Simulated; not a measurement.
**GaNH (quartet): PBE, BLYP, r2SCAN, B97M-V, PBE0, B3LYP, wB97M-V, B2PLYP over vertical spin and charge gaps, def2-QZVPP**

Aim: run GaNH (quartet) with these functionals over vertical spin and charge gaps, and hold them against the top wave-function level at the same points.

The runs use an electronic-structure code, Gaussian basis; def2-QZVPP, all electrons in the functionals, frozen cores in the correlation of double hybrids and RPA.

Plan: PBE, BLYP, r2SCAN, B97M-V, PBE0, B3LYP, wB97M-V, B2PLYP, at charge 0, quartet; charge 0, doublet; charge 0, sextet; charge 1, triplet; charge 1, quintet (not every functional at every point).

10 further runs of the same task are left out: 2 that didn't finish, 8 set aside as unsound or not needed.

**1. The system**

The geometry is a PBE0/def2-TZVP stationary point (not a proven minimum). No spin-orbit coupling is included. The filled d shell of Ga may be among the frozen orbitals whatever the setting's name suggests; the logs give the count.

3 atoms, charge 0, spin multiplicity 4.

Atoms are counted from 1 here; the program's logs count them from 0.

Bond lengths: N1–Ga2 1.985 Å, Ga2–H3 1.616 Å. Angles: N1–Ga2–H3 112.7°.

Coordinates:

```xyz
3

N     0.0000    0.0939    1.6619
Ga    0.0000   -0.0392   -0.3188
H     0.0000    1.4056   -1.0417
```

No dispersion term is added; B97M-V, wB97M-V hold VV10 nonlocal correlation. B3LYP takes the VWN-RPA correlation.

The geometry shown and the zero of energy belong to the point charge 0, quartet. The yardstick, RCCSD(T), and other wave-function levels (R restricted, U unrestricted, valence and pair active spaces) come from earlier runs.

**2. PBE, charge 0, quartet**

File in.yaml:

```yaml
crystal:
  periodic: [false, false, false]
  atoms:
    - {symbol: N, position_ang: [0.000000, 0.093904, 1.661900]}
    - {symbol: Ga, position_ang: [0.000000, -0.039184, -0.318801]}
    - {symbol: H, position_ang: [0.000000, 1.405604, -1.041722]}
basis:
  gaussian: {orbitals: "def2-QZVPP.json"}
magnetization: {spin_polarized: true, initial_magnetization: 3}
hamiltonian: {xc: {name: PBE}}
output: {orbitals: {seedname: orbitals}}
```

Launch:

```bash
dft run in.yaml --threads 1 --pin off --events-out ev --progress --plain --max-ram 2393MiB
```

Log:

```text
Functional definition: PBE
  name "PBE"
  cite "Perdew, Burke & Ernzerhof, Phys. Rev. Lett. 77, 3865 (1996) doi:10.1103/PhysRevLett.77.3865"
  parent pbe
  parameter kappa = 0.804
  parameter beta = 0.06672455060314922
  exchange = pbe_x(kappa = kappa, mu = beta*pi^2/3)
  correlation = pbe_c(beta = beta)
746 factors; their error is unknown
mean field evaluation 1: about -53867.9995 eV, gradient 3.2e1 eV
mean field evaluation 2: about -53836.4405 eV, gradient 8.0e1 eV
mean field evaluation 4: about -53871.4427 eV, gradient 7.5e0 eV
mean field evaluation 8: about -53871.6788 eV, gradient 6.4e-2 eV
mean field evaluation 16: about -53871.6745 eV, gradient 2.1e-4 eV
mean field evaluation 32: about -53871.6745 eV, gradient 1.1e-4 eV
mean field -53871.67449838 eV, -1979.7475222830 hartree, gradient 5.8e-5 eV, S^2 3.757072; 5 other end points of the search recorded, 0 dependent functions left out
reference -53871.67454092 eV, -1979.7475238464 hartree; 21, 18 occupied and 155, 158 virtual orbitals, 746 factors
Total energy: -53871.67454092 eV, -1979.7475238464 hartree
```

It took 12 s on 1 thread of Arm Neoverse V1, shared host; peak memory 0.29 GiB.

From the report: ⟨S²⟩ of the determinant 3.757 (pure quartet: 3.75).

**3. PBE, charge 0, sextet**

Edit in.yaml of step 2 so:

```diff
@@ -8,3 +8,3 @@
   gaussian: {orbitals: "def2-QZVPP.json"}
-magnetization: {spin_polarized: true, initial_magnetization: 3}
+magnetization: {spin_polarized: true, initial_magnetization: 5}
 hamiltonian: {xc: {name: PBE}}
```

Launched as before.

Log:

```text
Functional definition: PBE
  name "PBE"
  cite "Perdew, Burke & Ernzerhof, Phys. Rev. Lett. 77, 3865 (1996) doi:10.1103/PhysRevLett.77.3865"
  parent pbe
  parameter kappa = 0.804
  parameter beta = 0.06672455060314922
  exchange = pbe_x(kappa = kappa, mu = beta*pi^2/3)
  correlation = pbe_c(beta = beta)
746 factors; their error is unknown
mean field evaluation 1: about -53866.6213 eV, gradient 2.2e1 eV
mean field evaluation 2: about -53865.6381 eV, gradient 3.5e1 eV
mean field evaluation 4: about -53867.6868 eV, gradient 2.0e0 eV
mean field evaluation 8: about -53867.7077 eV, gradient 8.6e-2 eV
mean field evaluation 16: about -53867.7077 eV, gradient 8.5e-5 eV
mean field -53867.70770225 eV, -1979.6017452141 hartree, gradient 8.5e-5 eV, S^2 8.757661; 0 other end points of the search recorded, 0 dependent functions left out
reference -53867.70774887 eV, -1979.6017469271 hartree; 22, 17 occupied and 154, 159 virtual orbitals, 746 factors
Total energy: -53867.70774887 eV, -1979.6017469271 hartree
```

Wall time 3.8 s (1 thread of Arm Neoverse V1, shared host).

From the report: ⟨S²⟩ of the determinant 8.758 (pure sextet: 8.75).

From charge 0, quartet: +3.967 eV.

**4. PBE, charge 1, quintet**

Edit in.yaml of step 3 so:

```diff
@@ -8,3 +8,4 @@
   gaussian: {orbitals: "def2-QZVPP.json"}
-magnetization: {spin_polarized: true, initial_magnetization: 5}
+total_charge: 1
+magnetization: {spin_polarized: true, initial_magnetization: 4}
 hamiltonian: {xc: {name: PBE}}
```

The command is unchanged.

Log:

```text
Functional definition: PBE
  name "PBE"
  cite "Perdew, Burke & Ernzerhof, Phys. Rev. Lett. 77, 3865 (1996) doi:10.1103/PhysRevLett.77.3865"
  parent pbe
  parameter kappa = 0.804
  parameter beta = 0.06672455060314922
  exchange = pbe_x(kappa = kappa, mu = beta*pi^2/3)
  correlation = pbe_c(beta = beta)
746 factors; their error is unknown
mean field evaluation 1: about -53847.7323 eV, gradient 5.3e1 eV
mean field evaluation 2: about -53734.3680 eV, gradient 1.2e2 eV
mean field evaluation 4: about -53860.6054 eV, gradient 1.4e1 eV
mean field evaluation 8: about -53861.7656 eV, gradient 2.2e-1 eV
mean field evaluation 16: about -53861.7615 eV, gradient 6.0e-5 eV
mean field -53861.76151149 eV, -1979.3832267341 hartree, gradient 9.5e-6 eV, S^2 6.009531; 0 other end points of the search recorded, 0 dependent functions left out
reference -53861.76155506 eV, -1979.3832283351 hartree; 21, 17 occupied and 155, 159 virtual orbitals, 746 factors
Total energy: -53861.76155506 eV, -1979.3832283351 hartree
```

Wall time 3.7 s (1 thread of Arm Neoverse V1, shared host).

From the report: ⟨S²⟩ of the determinant 6.010 (pure quintet: 6.00).

From charge 0, quartet: +9.913 eV.

**5. BLYP, charge 0, quartet**

Edit in.yaml of step 4 so:

```diff
@@ -8,5 +8,3 @@
   gaussian: {orbitals: "def2-QZVPP.json"}
-total_charge: 1
-magnetization: {spin_polarized: true, initial_magnetization: 4}
-hamiltonian: {xc: {name: PBE}}
-output: {orbitals: {seedname: orbitals}}
+magnetization: {spin_polarized: true, initial_magnetization: 3}
+hamiltonian: {xc: {name: BLYP}}
```

Same command.

Log:

```text
Functional definition: BLYP
  name "BLYP"
  cite "Becke, Phys. Rev. A 38, 3098 (1988) doi:10.1103/PhysRevA.38.3098"
  cite "Lee, Yang & Parr, Phys. Rev. B 37, 785 (1988) doi:10.1103/PhysRevB.37.785"
  parameter beta = 0.0042
  parameter a = 0.04918
  parameter b = 0.132
  parameter c = 0.2533
  parameter d = 0.349
  exchange = b88_x(beta = beta)
  correlation = lyp_c(a = a, b = b, c = c, d = d)
746 factors; their error is unknown
mean field evaluation 1: about -53879.1230 eV, gradient 3.5e1 eV
mean field evaluation 2: about -53843.0902 eV, gradient 8.5e1 eV
mean field evaluation 4: about -53882.9943 eV, gradient 7.5e0 eV
mean field evaluation 8: about -53883.2331 eV, gradient 8.1e-2 eV
mean field evaluation 16: about -53883.2287 eV, gradient 1.1e-4 eV
mean field evaluation 32: about -53883.2287 eV, gradient 1.9e-4 eV
mean field -53883.22874166 eV, -1980.1721328918 hartree, gradient 2.4e-5 eV, S^2 3.757573; 6 other end points of the search recorded, 0 dependent functions left out
reference -53883.22902172 eV, -1980.1721431839 hartree; 21, 18 occupied and 155, 158 virtual orbitals, 746 factors
Total energy: -53883.22902172 eV, -1980.1721431839 hartree
```

Run time: 12 s. Hardware: 1 thread of Arm Neoverse V1, shared host; peak memory 0.29 GiB.

From the report: ⟨S²⟩ of the determinant 3.758 (pure quartet: 3.75).

**6. BLYP, charge 0, sextet**

Edit in.yaml of step 5 so:

```diff
@@ -8,3 +8,3 @@
   gaussian: {orbitals: "def2-QZVPP.json"}
-magnetization: {spin_polarized: true, initial_magnetization: 3}
+magnetization: {spin_polarized: true, initial_magnetization: 5}
 hamiltonian: {xc: {name: BLYP}}
```

Launched as before.

Log:

```text
Functional definition: BLYP
  name "BLYP"
  cite "Becke, Phys. Rev. A 38, 3098 (1988) doi:10.1103/PhysRevA.38.3098"
  cite "Lee, Yang & Parr, Phys. Rev. B 37, 785 (1988) doi:10.1103/PhysRevB.37.785"
  parameter beta = 0.0042
  parameter a = 0.04918
  parameter b = 0.132
  parameter c = 0.2533
  parameter d = 0.349
  exchange = b88_x(beta = beta)
  correlation = lyp_c(a = a, b = b, c = c, d = d)
746 factors; their error is unknown
mean field evaluation 1: about -53877.8385 eV, gradient 2.4e1 eV
mean field evaluation 2: about -53876.7331 eV, gradient 3.8e1 eV
mean field evaluation 4: about -53879.0703 eV, gradient 1.3e0 eV
mean field evaluation 8: about -53879.0764 eV, gradient 8.3e-2 eV
mean field evaluation 16: about -53877.0395 eV, gradient 4.0e0 eV
mean field -53879.07642072 eV, -1980.0195379119 hartree, gradient 4.9e-5 eV, S^2 8.758021; 0 other end points of the search recorded, 0 dependent functions left out
reference -53879.07670520 eV, -1980.0195483663 hartree; 22, 17 occupied and 154, 159 virtual orbitals, 746 factors
Total energy: -53879.07670520 eV, -1980.0195483663 hartree
```

Run time: 4.1 s. Hardware: 1 thread of Arm Neoverse V1, shared host.

From the report: ⟨S²⟩ of the determinant 8.758 (pure sextet: 8.75).

From charge 0, quartet: +4.152 eV.

**7. BLYP, charge 1, quintet**

Edit in.yaml of step 6 so:

```diff
@@ -8,3 +8,4 @@
   gaussian: {orbitals: "def2-QZVPP.json"}
-magnetization: {spin_polarized: true, initial_magnetization: 5}
+total_charge: 1
+magnetization: {spin_polarized: true, initial_magnetization: 4}
 hamiltonian: {xc: {name: BLYP}}
```

The command is unchanged.

Log:

```text
Functional definition: BLYP
  name "BLYP"
  cite "Becke, Phys. Rev. A 38, 3098 (1988) doi:10.1103/PhysRevA.38.3098"
  cite "Lee, Yang & Parr, Phys. Rev. B 37, 785 (1988) doi:10.1103/PhysRevB.37.785"
  parameter beta = 0.0042
  parameter a = 0.04918
  parameter b = 0.132
  parameter c = 0.2533
  parameter d = 0.349
  exchange = b88_x(beta = beta)
  correlation = lyp_c(a = a, b = b, c = c, d = d)
746 factors; their error is unknown
mean field evaluation 1: about -53858.5270 eV, gradient 5.5e1 eV
mean field evaluation 2: about -53737.2543 eV, gradient 1.2e2 eV
mean field evaluation 4: about -53871.9914 eV, gradient 1.5e1 eV
mean field evaluation 8: about -53873.3584 eV, gradient 2.4e-1 eV
mean field evaluation 16: about -53873.3543 eV, gradient 3.5e-5 eV
mean field -53873.35427480 eV, -1979.8092529277 hartree, gradient 9.0e-6 eV, S^2 6.009328; 0 other end points of the search recorded, 0 dependent functions left out
reference -53873.35455014 eV, -1979.8092630463 hartree; 21, 17 occupied and 155, 159 virtual orbitals, 746 factors
Total energy: -53873.35455014 eV, -1979.8092630463 hartree
```

It took 4.2 s on 1 thread of Arm Neoverse V1, shared host.

From the report: ⟨S²⟩ of the determinant 6.009 (pure quintet: 6.00).

From charge 0, quartet: +9.874 eV.

**8. r2SCAN, charge 0, quartet**

Edit in.yaml of step 7 so:

```diff
@@ -8,4 +8,3 @@
   gaussian: {orbitals: "def2-QZVPP.json"}
-total_charge: 1
-magnetization: {spin_polarized: true, initial_magnetization: 4}
-hamiltonian: {xc: {name: BLYP}}
+magnetization: {spin_polarized: true, initial_magnetization: 3}
+hamiltonian: {xc: {name: r2SCAN}}
```

The command is unchanged.

Log:

```text
Functional definition: r2SCAN
  name "r2SCAN"
  cite "Furness, Kaplan, Ning, Perdew & Sun, J. Phys. Chem. Lett. 11, 8208 (2020) doi:10.1021/acs.jpclett.0c02405"
  cite "Furness, Kaplan, Ning, Perdew & Sun, J. Phys. Chem. Lett. 11, 9248 (2020) doi:10.1021/acs.jpclett.0c03077"
  parent r2scan
  parameter k0 = 0.174
  parameter k1 = 0.065
  parameter a1 = 4.9479
  exchange = r2scan_x(k0 = k0, k1 = k1, a1 = a1)
  correlation = r2scan_c
746 factors; their error is unknown
mean field evaluation 1: about -53877.6252 eV, gradient 2.7e1 eV
mean field evaluation 2: about -53860.9173 eV, gradient 6.1e1 eV
mean field evaluation 4: about -53880.2171 eV, gradient 5.4e0 eV
mean field evaluation 8: about -53880.3272 eV, gradient 2.2e-1 eV
mean field evaluation 16: about -53880.3223 eV, gradient 1.7e-4 eV
mean field -53880.32226283 eV, -1980.0653217649 hartree, gradient 3.7e-5 eV, S^2 3.766750; 1 other end points of the search recorded, 0 dependent functions left out
reference -53880.32228072 eV, -1980.0653224222 hartree; 21, 18 occupied and 155, 158 virtual orbitals, 746 factors
Total energy: -53880.32228072 eV, -1980.0653224222 hartree
```

It took 11 s on 1 thread of Arm Neoverse V1, shared host.

From the report: ⟨S²⟩ of the determinant 3.767 (pure quartet: 3.75).

**9. r2SCAN, charge 0, sextet**

Edit in.yaml of step 8 so:

```diff
@@ -8,3 +8,3 @@
   gaussian: {orbitals: "def2-QZVPP.json"}
-magnetization: {spin_polarized: true, initial_magnetization: 3}
+magnetization: {spin_polarized: true, initial_magnetization: 5}
 hamiltonian: {xc: {name: r2SCAN}}
```

Same command.

Log:

```text
Functional definition: r2SCAN
  name "r2SCAN"
  cite "Furness, Kaplan, Ning, Perdew & Sun, J. Phys. Chem. Lett. 11, 8208 (2020) doi:10.1021/acs.jpclett.0c02405"
  cite "Furness, Kaplan, Ning, Perdew & Sun, J. Phys. Chem. Lett. 11, 9248 (2020) doi:10.1021/acs.jpclett.0c03077"
  parent r2scan
  parameter k0 = 0.174
  parameter k1 = 0.065
  parameter a1 = 4.9479
  exchange = r2scan_x(k0 = k0, k1 = k1, a1 = a1)
  correlation = r2scan_c
746 factors; their error is unknown
mean field evaluation 1: about -53875.8939 eV, gradient 1.7e1 eV
mean field evaluation 2: about -53875.5020 eV, gradient 2.4e1 eV
mean field evaluation 4: about -53876.6164 eV, gradient 1.7e0 eV
mean field evaluation 8: about -53876.6290 eV, gradient 3.9e-2 eV
mean field evaluation 16: about -53876.6240 eV, gradient 1.1e-4 eV
mean field -53876.62398370 eV, -1979.9294125137 hartree, gradient 6.2e-5 eV, S^2 8.766037; 0 other end points of the search recorded, 0 dependent functions left out
reference -53876.62400419 eV, -1979.9294132666 hartree; 22, 17 occupied and 154, 159 virtual orbitals, 746 factors
Total energy: -53876.62400419 eV, -1979.9294132666 hartree
```

Wall time 10 s (1 thread of Arm Neoverse V1, shared host).

From the report: ⟨S²⟩ of the determinant 8.766 (pure sextet: 8.75).

From charge 0, quartet: +3.698 eV.

**10. r2SCAN, charge 1, quintet**

Edit in.yaml of step 9 so:

```diff
@@ -8,3 +8,4 @@
   gaussian: {orbitals: "def2-QZVPP.json"}
-magnetization: {spin_polarized: true, initial_magnetization: 5}
+total_charge: 1
+magnetization: {spin_polarized: true, initial_magnetization: 4}
 hamiltonian: {xc: {name: r2SCAN}}
```

Launched as before.

Log:

```text
Functional definition: r2SCAN
  name "r2SCAN"
  cite "Furness, Kaplan, Ning, Perdew & Sun, J. Phys. Chem. Lett. 11, 8208 (2020) doi:10.1021/acs.jpclett.0c02405"
  cite "Furness, Kaplan, Ning, Perdew & Sun, J. Phys. Chem. Lett. 11, 9248 (2020) doi:10.1021/acs.jpclett.0c03077"
  parent r2scan
  parameter k0 = 0.174
  parameter k1 = 0.065
  parameter a1 = 4.9479
  exchange = r2scan_x(k0 = k0, k1 = k1, a1 = a1)
  correlation = r2scan_c
746 factors; their error is unknown
mean field evaluation 1: about -53859.2493 eV, gradient 4.6e1 eV
mean field evaluation 2: about -53776.2690 eV, gradient 1.0e2 eV
mean field evaluation 4: about -53870.2245 eV, gradient 8.5e0 eV
mean field evaluation 8: about -53870.6029 eV, gradient 1.4e-1 eV
mean field evaluation 16: about -53870.5923 eV, gradient 6.7e-4 eV
mean field -53870.59234876 eV, -1979.7077540181 hartree, gradient 2.5e-5 eV, S^2 6.021060; 0 other end points of the search recorded, 0 dependent functions left out
reference -53870.59236425 eV, -1979.7077545870 hartree; 21, 17 occupied and 155, 159 virtual orbitals, 746 factors
Total energy: -53870.59236425 eV, -1979.7077545870 hartree
```

Wall time 9.5 s (1 thread of Arm Neoverse V1, shared host).

From the report: ⟨S²⟩ of the determinant 6.021 (pure quintet: 6.00).

From charge 0, quartet: +9.730 eV.

**11. B97M-V, charge 0, quartet**

Edit in.yaml of step 10 so:

```diff
@@ -8,4 +8,3 @@
   gaussian: {orbitals: "def2-QZVPP.json"}
-total_charge: 1
-magnetization: {spin_polarized: true, initial_magnetization: 4}
-hamiltonian: {xc: {name: r2SCAN}}
+magnetization: {spin_polarized: true, initial_magnetization: 3}
+hamiltonian: {xc: {name: B97M-V}}
```

The command is unchanged.

Log, shortened:

```text
Functional definition: B97M-V
  name "B97M-V"
  cite "Mardirossian & Head-Gordon, J. Chem. Phys. 142, 074111 (2015) doi:10.1063/1.4907719"
  cite "Becke, J. Chem. Phys. 107, 8554 (1997) doi:10.1063/1.475007"
  cite "Vydrov & Van Voorhis, J. Chem. Phys. 133, 244103 (2010) doi:10.1063/1.3521275"
  # Of w^i u^j: cxij and so on, Table III.
[...]
  gx(w, u) = cx00 + cx01*u + cx02*u^2 + (cx10 + cx11*u)*w
  gss(w, u) = css00 + css02*u^2 + css10*w + (css32*w^3 + css42*w^4)*u^2
  gos(w, u) = cos00 + cos01*u + cos03*u^3 + cos10*w + cos32*w^3*u^2
[...]
      + integral(e_c_pw_mod_opposite_spin*gos(b97_w_opposite, b97_u_opposite)) + vv10(b, c)
746 factors; their error is unknown
[...]
mean field -53871.00714310 eV, -1979.7229974287 hartree, gradient 1.2e-5 eV, S^2 3.763647; 0 other end points of the search recorded, 0 dependent functions left out
reference -53871.00720434 eV, -1979.7229996792 hartree; 21, 18 occupied and 155, 158 virtual orbitals, 746 factors
Total energy: -53871.00720434 eV, -1979.7229996792 hartree
```

It took 15 s on 1 thread of Arm Neoverse V1, shared host; peak memory 0.27 GiB.

From the report: ⟨S²⟩ of the determinant 3.764 (pure quartet: 3.75).

**12. B97M-V, charge 0, sextet**

Edit in.yaml of step 11 so:

```diff
@@ -8,3 +8,3 @@
   gaussian: {orbitals: "def2-QZVPP.json"}
-magnetization: {spin_polarized: true, initial_magnetization: 3}
+magnetization: {spin_polarized: true, initial_magnetization: 5}
 hamiltonian: {xc: {name: B97M-V}}
```

The command is unchanged.

Log, shortened:

```text
Functional definition: B97M-V
  name "B97M-V"
  cite "Mardirossian & Head-Gordon, J. Chem. Phys. 142, 074111 (2015) doi:10.1063/1.4907719"
  cite "Becke, J. Chem. Phys. 107, 8554 (1997) doi:10.1063/1.475007"
  cite "Vydrov & Van Voorhis, J. Chem. Phys. 133, 244103 (2010) doi:10.1063/1.3521275"
  # Of w^i u^j: cxij and so on, Table III.
[...]
  gx(w, u) = cx00 + cx01*u + cx02*u^2 + (cx10 + cx11*u)*w
  gss(w, u) = css00 + css02*u^2 + css10*w + (css32*w^3 + css42*w^4)*u^2
  gos(w, u) = cos00 + cos01*u + cos03*u^3 + cos10*w + cos32*w^3*u^2
[...]
      + integral(e_c_pw_mod_opposite_spin*gos(b97_w_opposite, b97_u_opposite)) + vv10(b, c)
746 factors; their error is unknown
[...]
mean field -53866.96349602 eV, -1979.5743961395 hartree, gradient 6.4e-5 eV, S^2 8.761097; 0 other end points of the search recorded, 0 dependent functions left out
reference -53866.96356182 eV, -1979.5743985578 hartree; 22, 17 occupied and 154, 159 virtual orbitals, 746 factors
Total energy: -53866.96356182 eV, -1979.5743985578 hartree
```

Wall time 17 s (1 thread of Arm Neoverse V1, shared host); peak memory 0.27 GiB.

From the report: ⟨S²⟩ of the determinant 8.761 (pure sextet: 8.75).

From charge 0, quartet: +4.044 eV.

**13. B97M-V, charge 1, quintet**

Edit in.yaml of step 12 so:

```diff
@@ -8,3 +8,4 @@
   gaussian: {orbitals: "def2-QZVPP.json"}
-magnetization: {spin_polarized: true, initial_magnetization: 5}
+total_charge: 1
+magnetization: {spin_polarized: true, initial_magnetization: 4}
 hamiltonian: {xc: {name: B97M-V}}
```

The command is unchanged.

Log, shortened:

```text
Functional definition: B97M-V
  name "B97M-V"
  cite "Mardirossian & Head-Gordon, J. Chem. Phys. 142, 074111 (2015) doi:10.1063/1.4907719"
  cite "Becke, J. Chem. Phys. 107, 8554 (1997) doi:10.1063/1.475007"
  cite "Vydrov & Van Voorhis, J. Chem. Phys. 133, 244103 (2010) doi:10.1063/1.3521275"
  # Of w^i u^j: cxij and so on, Table III.
[...]
  gx(w, u) = cx00 + cx01*u + cx02*u^2 + (cx10 + cx11*u)*w
  gss(w, u) = css00 + css02*u^2 + css10*w + (css32*w^3 + css42*w^4)*u^2
  gos(w, u) = cos00 + cos01*u + cos03*u^3 + cos10*w + cos32*w^3*u^2
[...]
      + integral(e_c_pw_mod_opposite_spin*gos(b97_w_opposite, b97_u_opposite)) + vv10(b, c)
746 factors; their error is unknown
[...]
mean field -53861.14988116 eV, -1979.3607497339 hartree, gradient 8.3e-5 eV, S^2 6.011972; 0 other end points of the search recorded, 0 dependent functions left out
reference -53861.14994390 eV, -1979.3607520396 hartree; 21, 17 occupied and 155, 159 virtual orbitals, 746 factors
Total energy: -53861.14994390 eV, -1979.3607520396 hartree
```

It took 15 s on 1 thread of Arm Neoverse V1, shared host; peak memory 0.27 GiB.

From the report: ⟨S²⟩ of the determinant 6.012 (pure quintet: 6.00).

From charge 0, quartet: +9.857 eV.

**14. PBE0, charge 0, quartet**

Edit in.yaml of step 13 so:

```diff
@@ -8,4 +8,4 @@
   gaussian: {orbitals: "def2-QZVPP.json"}
-total_charge: 1
-magnetization: {spin_polarized: true, initial_magnetization: 4}
-hamiltonian: {xc: {name: B97M-V}}
+magnetization: {spin_polarized: true, initial_magnetization: 3}
+hamiltonian: {xc: {name: PBE0}}
+output: {orbitals: {seedname: orbitals}}
```

The command is unchanged.

Log:

```text
Functional definition: PBE0
  name "PBE0"
  cite "Adamo & Barone, J. Chem. Phys. 110, 6158 (1999) doi:10.1063/1.478522"
  cite "Perdew, Burke & Ernzerhof, Phys. Rev. Lett. 77, 3865 (1996) doi:10.1103/PhysRevLett.77.3865"
  parent pbe
  parameter a = 0.25
  parameter kappa = 0.804
  parameter beta = 0.06672455060314922
  exchange = (1 - a)*pbe_x(kappa = kappa, mu = beta*pi^2/3) + a*exact_x
  correlation = pbe_c(beta = beta)
813 factors; their error is unknown
mean field evaluation 1: about -53870.5186 eV, gradient 2.3e1 eV
mean field evaluation 2: about -53866.3114 eV, gradient 3.8e1 eV
mean field evaluation 4: about -53872.5549 eV, gradient 1.5e0 eV
mean field evaluation 8: about -53872.7210 eV, gradient 3.3e-1 eV
mean field evaluation 16: about -53872.7214 eV, gradient 4.3e-4 eV
mean field -53872.72137549 eV, -1979.7859943070 hartree, gradient 1.4e-5 eV, S^2 3.762332; 3 other end points of the search recorded, 0 dependent functions left out
reference -53872.72140804 eV, -1979.7859955035 hartree; 21, 18 occupied and 155, 158 virtual orbitals, 813 factors
Total energy: -53872.72140804 eV, -1979.7859955035 hartree
```

Run time: 8.5 s. Hardware: 1 thread of Arm Neoverse V1, shared host; peak memory 0.34 GiB.

From the report: ⟨S²⟩ of the determinant 3.762 (pure quartet: 3.75).

(Continued in part 2 of 2.)
